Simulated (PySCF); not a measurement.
**1,3,5-trifluorobenzene (C₆H₃F₃): geometry, NMR shifts, spin-spin couplings and electronic excitations**

What NMR shifts, spin-spin couplings and electronic excitations should 1,3,5-trifluorobenzene (C₆H₃F₃) (`Fc1cc(F)cc(F)c1`) show?

The runs use PySCF 2.14.0, with density-fitted response routines of our own; the level of theory stands in each step. All values are computed, except where a source is named. Atoms count from 0, in the outputs and in this text.

## Step 1: Starting geometry

12 atoms, charge 0, multiplicity 1; geometry from: GFN2-xTB.

Bonds of the start (Å): F0–C1 1.34, C1–C2 1.38, C2–C3 1.38, C3–F4 1.34, C3–C5 1.38, C5–C6 1.38, C6–F7 1.34, C6–C8 1.38, C8–C1 1.38, C2–H9 1.08, C5–H10 1.08, C8–H11 1.08.

## Step 2: Relaxing the molecule at PBE0-D3(BJ)/def2-SVP

What the job is given:

```
{"job": {"xc": "PBE0", "basis": "def2-SVP", "d3": "d3bj", "grid": 1, "kind": "geom"}, "charge": 0, "multiplicity": 1}
F     -0.360665     2.674460     0.207835
C     -0.181908     1.350313     0.103610
C      1.108956     0.853542     0.058689
C      1.264287    -0.517310    -0.049651
F      2.503701    -1.025598    -0.094224
C      0.186763    -1.383300    -0.112910
C     -1.081544    -0.832553    -0.061688
F     -2.142338    -1.649695    -0.117997
C     -1.295074     0.530295     0.046036
H      1.961729     1.509706     0.107134
H      0.328862    -2.447578    -0.197660
H     -2.291571     0.937033     0.084799
```

**Question.** This job is followed by: GIAO PBE0/pcSseg-1 NMR shielding, non-relativistic, gas phase; B3LYP/pcJ-1 indirect spin-spin coupling, non-relativistic, gas phase; TDDFT wB97X-D/def2-SVPD, vertical, gas phase, core orbitals frozen in the response; GIAO KT3/pcSseg-2 NMR shielding, non-relativistic, gas phase. Predict these results of the whole session: point group; rotational constants (main isotopes); 13C shifts against TMS (PBE0/pcSseg-1, means over atoms taken as alike); 1H shifts against TMS (PBE0/pcSseg-1, means over atoms taken as alike); 19F shifts against CFCl3 (PBE0/pcSseg-1, means over atoms taken as alike); largest coupling of the table (B3LYP/pcJ-1); lowest singlet (wB97X-D/def2-SVPD); brightest single state of those computed; lowest triplet; vertical ionisation energy (ΔSCF); range of the shift of F0.

**Answer**, as computed:

```
                                                                 quantity                        value
                                                              point group                          D3h
                                     rotational constants (main isotopes)         1.76, 1.76, 0.88 GHz
  13C shifts against TMS (PBE0/pcSseg-1, means over atoms taken as alike)             171.6, 104.1 ppm
   1H shifts against TMS (PBE0/pcSseg-1, means over atoms taken as alike)                     6.65 ppm
19F shifts against CFCl3 (PBE0/pcSseg-1, means over atoms taken as alike)                   -103.5 ppm
                                 measured, and computed on the same scale      F0 δ -108.0, -103.5 ppm
                              largest coupling of the table (B3LYP/pcJ-1)     1J(F,C) F0–C1, -319.1 Hz
                                       lowest singlet (wB97X-D/def2-SVPD)  5.49 eV (226 nm), f = 0.000
                                 brightest single state of those computed  state 3, 7.13 eV, f = 0.575
                                                           lowest triplet                      4.25 eV
                                        vertical ionisation energy (ΔSCF)                      9.77 eV
                                                 range of the shift of F0         -124.0 to -103.5 ppm
```

**Reading.** Over 7 steps the energy fell by 0.025 eV; of the close pairs, C3–F4 changed most, 1.340 to 1.327 Å. At PBE0/pcSseg-1: The largest span, 174 ppm, is at F0, F4, F7, where the paramagnetic term is -197 ppm. The one measured 19F shift is missed by +4.5 ppm (computed less measured, unscaled). Vibration, temperature and solvent are missing from the calculation, and it holds one conformer, so part of the miss against the measured shifts is not the functional's. Of the pairs tabulated at B3LYP/pcJ-1, F0–C1 (mean over like pairs) couples most strongly (-319.1 Hz; Fermi contact -307.0 Hz). Density functionals describe couplings to fluorine poorly, F–F couplings above all, so those rows are rough. The lowest singlet, at 5.49 eV, is HOMO→LUMO 0.49, HOMO−1→LUMO+1 0.48 and is dark; of the 10 states computed, the strongest absorption comes from states 3 to 4 together at 7.13 eV. The lowest triplet lies 1.24 eV below the lowest singlet (triplets in Tamm-Dancoff, singlets in full TDDFT). The orbital energy would give 9.52 eV for ionisation, ΔSCF gives 9.77 eV. In ppm, F0 (with its like atoms) moves most: its shift spreads over 20.4 ppm, from -124.0 (KT3/pcSseg-2) to -103.5 (PBE0/pcSseg-1).

**Sources of the measured values.**

From G. Saielli, R. Bini, A. Bagno, Computational 19F NMR. 2. Organic compounds, RSC Adv. 2014, ESI (exp. from Berger-Braun-Kalinowski 1994 and Everett 1995): 19F shift of F0, F4, F7 against CFCl3 (phase not stated) -108 ppm.

Wall-clock times with 12 atoms in the input: PBE0/pcSseg-1 NMR shielding, 17 s; PBE0-D3(BJ)/def2-SVP geometry optimisation, 63 s; B3LYP/pcJ-1 indirect spin-spin coupling, 67 s; KT3/pcSseg-2 NMR shielding, 88 s; TDDFT wB97X-D/def2-SVPD, 1.9 min. They ran on one thread (processor not recorded). Each time covers all that its run computed.
